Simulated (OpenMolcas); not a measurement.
# Ir²⁺ among point charges: CASSCF and CASPT2 levels and susceptibility

How does a field of 6 point charges split the states of Ir²⁺, and what χT follows?

Method: state-averaged CASSCF and CASPT2, spin-orbit coupling by RASSI with atomic mean-field integrals. Code: OpenMolcas 26.06.

## (1) Starting point

| Property | Result |
| --- | --- |
| Species | Ir²⁺ (iridium, Z = 77, 75 electrons) |
| Basis | ANO-RCC-VTZP [8s7p5d3f1g], 84 functions |
| Scalar Hamiltonian | DKH2, point nucleus |
| Inactive shells | 1s 2s 2p 3s 3p 3d 4s 4p 4d 4f 5s 5p |
| Active space | 7 electrons in 5 orbitals (5d) |
| Some configurations of this space | 5d⁷ |
| Orbitals | optimised for each spin and parity, averaged over all roots |

Outer shells as boxes (Hund's rule):

5d7
```
5d [↑↓][↑↓][↑ ][↑ ][↑ ]
```

The ion sits among 6 point charges of -1 e arranged as a tetragonal octahedron (D4h), 2.11 Å from the ion, with the axial distance 1.857 Å.

Each step is its own input file, run in one work folder so that later steps find the files of earlier ones. Labels, J, g values, rates, χT and fits are worked out afterwards by a script from the matrices that RASSI stores. The input lists half of the charges; inversion (Group=XYZ) makes the rest.

## (2) One- and two-electron integrals

The input, a.inp:

```
&GATEWAY
Coord
1

Ir 0.0 0.0 0.0
Basis=ANO-RCC-VTZP
Group=XYZ
NoMove
AngMom=0.0 0.0 0.0
AMFI
XField
3 Angstrom 0
2.110000 0.000000 0.000000 -1.000000
0.000000 2.110000 0.000000 -1.000000
0.000000 0.000000 1.856800 -1.000000
&SEWARD
```

The run is started by

```bash
> OMP_NUM_THREADS=1 MOLCAS_MEM=1689 MOLCAS_PROJECT=a pymolcas a.inp > a.log
```

What it wrote:

```text
Basis set label: IR.ANO-RCC...8S7P5D3F1G.

      Electronic valence basis set:
      ------------------
      Associated Effective Charge  77.000000 au
      Associated Actual Charge     77.000000 au
      Nuclear Model: Point charge

      Shell  nPrim  nBasis  Cartesian Spherical Contaminant
         s      24       8        X
         p      21       7        X
         d      15       5                 X
         f      11       3                 X
         g       4       1                 X
                  Relativistic Douglas-Kroll-Hess integrals:
                    - DKH order of Hamiltonian: 2
                    - DKH order of Properties : 0
                  Atomic mean-field integrals
```

## (3) Reference wave functions, quartets of even parity, 10 roots

The input, a.inp:

```
&RASSCF
FileOrb=start.orb
Symmetry=1
Spin=4
nActEl=7 0 0
Inactive=15 19
Ras2=5 0
CIRoot=10 10 1
SDav=10
CIMx=300
Iter=120 100
PrWF=0.3
OrbListing=Nothing
MaxOrb=0
>>> COPY $Project.JobIph JOB001
```

start.orb holds the contracted functions of the basis, ordered by shell, or the orbitals of the step before.

What it wrote, cut to the lines that bear on the results:

```text
[...]
      Number of active orbitals                  5
[...]
      Spin quantum number                      1.5
[...]
      Active orbitals                            5   0
[...]
      Number of CSFs                            10
      Number of root(s) required                10
[...]
      Convergence after 14 iterations
[...]
      Natural orbitals and occupation numbers for root  1
      sym 1:   1.958977   1.958977   1.000000   1.041023   1.041023
      Natural orbitals and occupation numbers for root  2
      sym 1:   1.000000   1.958977   1.041023   1.958977   1.041023
      Natural orbitals and occupation numbers for root  3
      sym 1:   1.000000   1.872153   1.127847   1.872153   1.127847
::    RASSCF root number  1 Total energy: -17812.98154458
::    RASSCF root number  2 Total energy: -17812.98154458
::    RASSCF root number  3 Total energy: -17812.97799640
[...]
::    RASSCF root number  7 Total energy: -17812.91772858
::    RASSCF root number  8 Total energy: -17812.91102545
::    RASSCF root number  9 Total energy: -17812.89358915
::    RASSCF root number 10 Total energy: -17812.89358915
```

## (4) CASSCF: doublets of even parity, 40 roots

The input, a.inp:

```
&RASSCF
FileOrb=start.orb
Symmetry=1
Spin=2
nActEl=7 0 0
Inactive=15 19
Ras2=5 0
CIRoot=40 40 1
SDav=40
CIMx=300
Iter=120 100
PrWF=0.3
OrbListing=Nothing
MaxOrb=0
>>> COPY $Project.JobIph JOB002
```

What it wrote, cut to the lines that bear on the results:

```text
[...]
      Number of active orbitals                  5
[...]
      Spin quantum number                      0.5
[...]
      Active orbitals                            5   0
[...]
      Number of CSFs                            40
      Number of root(s) required                40
[...]
      Convergence after 10 iterations
[...]
      Natural orbitals and occupation numbers for root  1
      sym 1:   1.976551   0.108762   1.932253   1.976551   1.005883
      Natural orbitals and occupation numbers for root  2
      sym 1:   1.895373   1.978422   1.014794   1.895373   0.216038
      Natural orbitals and occupation numbers for root  3
      sym 1:   1.957057   0.225571   1.957057   1.032156   1.828160
::    RASSCF root number  1 Total energy: -17812.94869916
::    RASSCF root number  2 Total energy: -17812.92771329
::    RASSCF root number  3 Total energy: -17812.92443215
[...]
::    RASSCF root number 27 Total energy: -17812.85069519
::    RASSCF root number 28 Total energy: -17812.85062047
::    RASSCF root number 29 Total energy: -17812.82533209
::    RASSCF root number 30 Total energy: -17812.82533209
```

## (5) RASSI: spin-orbit coupling between the states

The input, a.inp:

```
&RASSI
NrOfJobIphs=2 10 40
1 2 3 4 5 6 7 8 9 10
1 2 3 4 5 6 7 8 9 10 11 12 13 14 15 16 17 18 19 20 21 22 23 24 25 26 27
28 29 30 31 32 33 34 35 36 37 38 39 40
IphNames
JOB001
JOB002
EJob
SpinOrbit
DIPRint=1.0
SOCoupling=1000.0
Subsets=2
Property=9
'ANGMOM' 1 'ANGMOM' 2 'ANGMOM' 3 'MLTPL  1' 1 'MLTPL  1' 2 'MLTPL  1' 3
'AMFI' 1 'AMFI' 2 'AMFI' 3
SOProperty=3
'ANGMOM' 1 'ANGMOM' 2 'ANGMOM' 3
```

What it wrote:

```text
SPIN-FREE ENERGIES:
  (Shifted by EMIN (a.u.) =     -17812.9815445833)

 SF State       Relative EMIN(au)   Rel lowest level(eV)    D:o, cm**(-1)      L_eff

     1             0.0000000000        0.0000000000              0.0000         2.9
     2             0.0000000000        0.0000000000              0.0000         2.9
     3             0.0035481808        0.0965509188            778.7357         3.0
     4             0.0270960808        0.7373219209           5946.9023         3.0
     5             0.0270960808        0.7373219209           5946.9023         3.0
    11             0.0328454200        0.8937694108           7208.7365         3.9
     6             0.0347825775        0.9464821511           7633.8934         3.0
    12             0.0538312893        1.4648240052          11814.6024         4.0
    13             0.0571124381        1.5541086131          12534.7313         3.8
    14             0.0615331987        1.6744036372          13504.9761         4.4
    15             0.0615331987        1.6744036372          13504.9761         4.4
     7             0.0638160078        1.7365220374          14005.9948         3.0
     8             0.0705191294        1.9189232688          15477.1599         1.0
    16             0.0732609558        1.9935321659          16078.9213         3.6
    17             0.0732609558        1.9935321659          16078.9213         3.6
    18             0.0754026504        2.0518106452          16548.9689         4.4
    19             0.0765149980        2.0820791641          16793.1010         2.9
    20             0.0765149980        2.0820791641          16793.1010         2.9
     9             0.0879554287        2.3933891428          19303.9853         1.2
    10             0.0879554287        2.3933891428          19303.9853         1.2
    21             0.0888995889        2.4190810514          19511.2045         4.0
    22             0.0918670672        2.4998302486          20162.4907         4.0
    23             0.0976986220        2.6585149380          21442.3690         4.3
    24             0.0976986220        2.6585149380          21442.3690         4.3
    25             0.1049291697        2.8552681649          23029.2908         4.6
    26             0.1052138796        2.8630155167          23091.7774         3.8
    27             0.1076785968        2.9300838875          23632.7203         4.5
    28             0.1076785968        2.9300838875          23632.7203         4.5
    29             0.1077799127        2.9328408340          23654.9566         4.0
    30             0.1135051006        3.0886311326          24911.4901         4.2
    31             0.1142739986        3.1095539135          25080.2437         2.7
    32             0.1251163551        3.4045894631          27459.8659         3.3
    33             0.1251163551        3.4045894631          27459.8659         3.3
    34             0.1268102272        3.4506820712          27831.6279         3.5
    35             0.1291095640        3.5132502153          28336.2740         4.3
    36             0.1291095640        3.5132502153          28336.2740         4.3
    37             0.1308493909        3.5605933164          28718.1218         3.1
    38             0.1309241154        3.5626266728          28734.5220         3.7
    39             0.1562124968        4.2507585870          34284.6802         2.9
    40             0.1562124968        4.2507585870          34284.6802         2.9
Eigenvalues of complex Hamiltonian:
   -----------------------------------
  (Shifted by EMIN (a.u.) =     -17812.9815445833)

 SO State       Relative EMIN(au)   Rel lowest level(eV)    D:o, cm**(-1)     J-value

     1            -0.0305569726        0.0000000000              0.0000         2.8
     2            -0.0305569726        0.0000000000              0.0000         2.8
     3            -0.0258960684        0.1268296642           1022.9502         3.8
     4            -0.0258960684        0.1268296642           1022.9502         3.8
     5            -0.0255812038        0.1353975661           1092.0550         3.5
     6            -0.0255812038        0.1353975661           1092.0550         3.5
     7            -0.0165093426        0.3822554868           3083.0984         3.6
     8            -0.0165093426        0.3822554868           3083.0984         3.6
     9            -0.0152818462        0.4156573658           3352.5027         3.1
    10            -0.0152818462        0.4156573658           3352.5027         3.1
    11             0.0061068388        0.9976731337           8046.7765         2.4
    12             0.0061068388        0.9976731337           8046.7765         2.4
    13             0.0132127121        1.1910337967           9606.3354         2.7
    14             0.0132127121        1.1910337967           9606.3354         2.7
    15             0.0170758637        1.2961555063          10454.1992         2.7
    16             0.0170758637        1.2961555063          10454.1992         2.7
    17             0.0220900739        1.4325991181          11554.6911         2.6
    18             0.0220900739        1.4325991181          11554.6911         2.6
    19             0.0236467779        1.4749591908          11896.3482         2.5
    20             0.0236467779        1.4749591908          11896.3482         2.5
    21             0.0266816422        1.5575420550          12562.4239         2.3
    22             0.0266816422        1.5575420550          12562.4239         2.3
    23             0.0298878189        1.6447865674          13266.0983         2.5
    24             0.0298878189        1.6447865674          13266.0983         2.5
    25             0.0375052773        1.8520681719          14937.9372         2.3
    26             0.0375052773        1.8520681719          14937.9372         2.3
    27             0.0399608289        1.9188871356          15476.8685         2.7
    28             0.0399608289        1.9188871356          15476.8685         2.7
    29             0.0467622133        2.1039622320          16969.5998         2.4
    30             0.0467622133        2.1039622320          16969.5998         2.4
    31             0.0492177996        2.1707821384          17508.5387         3.1
    32             0.0492177996        2.1707821384          17508.5387         3.1
    33             0.0508709422        2.2157664404          17871.3616         3.9
    34             0.0508709422        2.2157664404          17871.3616         3.9
    35             0.0573036948        2.3908105581          19283.1876         3.4
    36             0.0573036948        2.3908105581          19283.1876         3.4
    37             0.0607277627        2.4839841904          20034.6836         2.3
    38             0.0607277627        2.4839841904          20034.6836         2.3
    39             0.0633647865        2.5557412638          20613.4435         2.2
    40             0.0633647865        2.5557412638          20613.4435         2.2
    41             0.0641211723        2.5763235697          20779.4509         2.2
Weights of the five most important spin-orbit-free states for each spin-orbit state.

 SO State  Total energy (au)           Spin-free states, spin, and weights
 -------------------------------------------------------------------------------------------------------
    1        -0.030557       1 1.5  0.3719    2 1.5  0.3719    3 1.5  0.1324   21 0.5  0.0367    4 1.5  0.0230
    2        -0.030557       1 1.5  0.3719    2 1.5  0.3719    3 1.5  0.1324   21 0.5  0.0367    4 1.5  0.0230
    3        -0.025896       1 1.5  0.2240    2 1.5  0.2240    3 1.5  0.1876   11 0.5  0.1028    6 1.5  0.1002
    4        -0.025896       1 1.5  0.2240    2 1.5  0.2240    3 1.5  0.1876   11 0.5  0.1028    6 1.5  0.1002
    5        -0.025581       3 1.5  0.3044    2 1.5  0.2105    1 1.5  0.2105    5 1.5  0.0728    4 1.5  0.0728
    6        -0.025581       3 1.5  0.3044    2 1.5  0.2105    1 1.5  0.2105    5 1.5  0.0728    4 1.5  0.0728
    7        -0.016509       3 1.5  0.2404    4 1.5  0.1347    5 1.5  0.1347    2 1.5  0.1109    1 1.5  0.1109
    8        -0.016509       3 1.5  0.2404    4 1.5  0.1347    5 1.5  0.1347    2 1.5  0.1109    1 1.5  0.1109
    9        -0.015282       3 1.5  0.1844    2 1.5  0.1802    1 1.5  0.1802    6 1.5  0.0884    5 1.5  0.0874
   10        -0.015282       3 1.5  0.1844    2 1.5  0.1802    1 1.5  0.1802    6 1.5  0.0884    5 1.5  0.0874
   11         0.006107       1 1.5  0.3440    2 1.5  0.3440    3 1.5  0.1619    4 1.5  0.0323    5 1.5  0.0323
   12         0.006107       1 1.5  0.3440    2 1.5  0.3440    3 1.5  0.1619    4 1.5  0.0323    5 1.5  0.0323
```

These steps took 11 s in all on 1 thread of Arm Neoverse V2, shared host.

States without spin-orbit coupling:

```csv
state,degeneracy,E (cm-1),free-ion L (%)
4E,2,0,F (97)
4A2,1,779,F (99)
4E,2,5947,F (98)
2B1,1,7209,G (50)
4B2,1,7634,F (100)
2A1,1,11815,G (56)
2B2,1,12535,G (62)
2E,2,13505,G (59)
4B1,1,14006,F (100)
4A2,1,15477,P (99)
2E,2,16079,G (67)
2A2,1,16549,G (58)
2E,2,16793,P (51)
4E,2,19304,P (95)
2A1,1,19511,G (97)
2A2,1,20162,H (67)
2E,2,21442,H (71)
2B2,1,23029,H (68)
2B1,1,23092,H (50)
2E,2,23633,H (64)
2A2,1,23655,H (50)
2A1,1,24911,H (63)
2B2,1,25080,D (74)
2E,2,27460,D (60)
```

With spin-orbit coupling:

```tsv
E (cm-1)	Degeneracy	Label	2S+1	g
0.0	2	E1/2	4	2.97 2.97 8.21
1023	2	E3/2	4	0.24 4.98 4.98
1092	2	E1/2	4	1.78 1.78 2.79
3083	2	E3/2	4	1.70 4.29 4.29
3353	2	E1/2	4	1.45 1.45 5.41
8047	2	E3/2	4	0.71 0.71 1.88
9606	2	E3/2	4	1.20 1.20 1.87
10454	2	E1/2	4	2.17 2.66 2.66
11555	2	E3/2	4	0.63 1.67 1.67
11896	2	E1/2	4	1.54 1.54 5.38
12562	2	E1/2	4	2.23 2.23 3.18
13266	2	E3/2	4	0.38 0.38 2.08
14938	2	E3/2	4	1.68 2.38 2.38
15477	2	E3/2	2	0.32 0.32 0.34
16970	2	E1/2	2	0.21 0.55 0.55
17509	2	E1/2	2	1.45 2.22 2.22
17871	2	E3/2	2	1.11 1.11 2.36
19283	2	E1/2	2	0.04 0.04 1.88
20035	2	E3/2	4	0.04 0.04 2.69
20613	2	E3/2	4	1.34 1.34 2.25
20779	2	E1/2	4	0.09 2.08 2.08
21409	2	E1/2	4	0.23 1.51 1.51
22326	2	E1/2	2	2.45 2.45 3.90
22449	2	E3/2	2	0.85 0.98 0.98
```

The table of states holds 24 of 37 computed; the rest, higher up, is left out. Principal g values are given for doublets only; a zero marks a field direction without first-order Zeeman splitting.

Powder χT (cm³ K/mol): 2.67 at 2 K, 2.67 at 5 K, 2.69 at 10 K, 2.72 at 20 K, 2.81 at 50 K, 2.96 at 100 K, 3.10 at 150 K, 3.25 at 200 K, 3.40 at 250 K, 3.53 at 300 K.

Orbitals of the lowest block (energies include the constant potential of the surroundings):

```csv
shell,space,energy (hartree),mean occupation,⟨r²⟩ (bohr²)
1s,inactive,-2805.3532,2.000,0.000388
2s,inactive,-495.8006,2.000,0.00633
2p,inactive,-432.6686,6.000,0.00529
3s,inactive,-117.7107,2.000,0.0413
3p,inactive,-98.8054,6.000,0.0421
3d,inactive,-76.9863,10.000,0.0352
4s,inactive,-25.6846,2.000,0.203
4p,inactive,-19.3380,6.000,0.229
4d,inactive,-11.1913,10.000,0.264
4f,inactive,-2.1293,14.000,0.343
5s,inactive,-3.3247,2.000,1.11
5p,inactive,-1.5727,6.000,1.47
5d,RAS2,,7.000,3.12
```

(Part 1 of 2 ends here.)
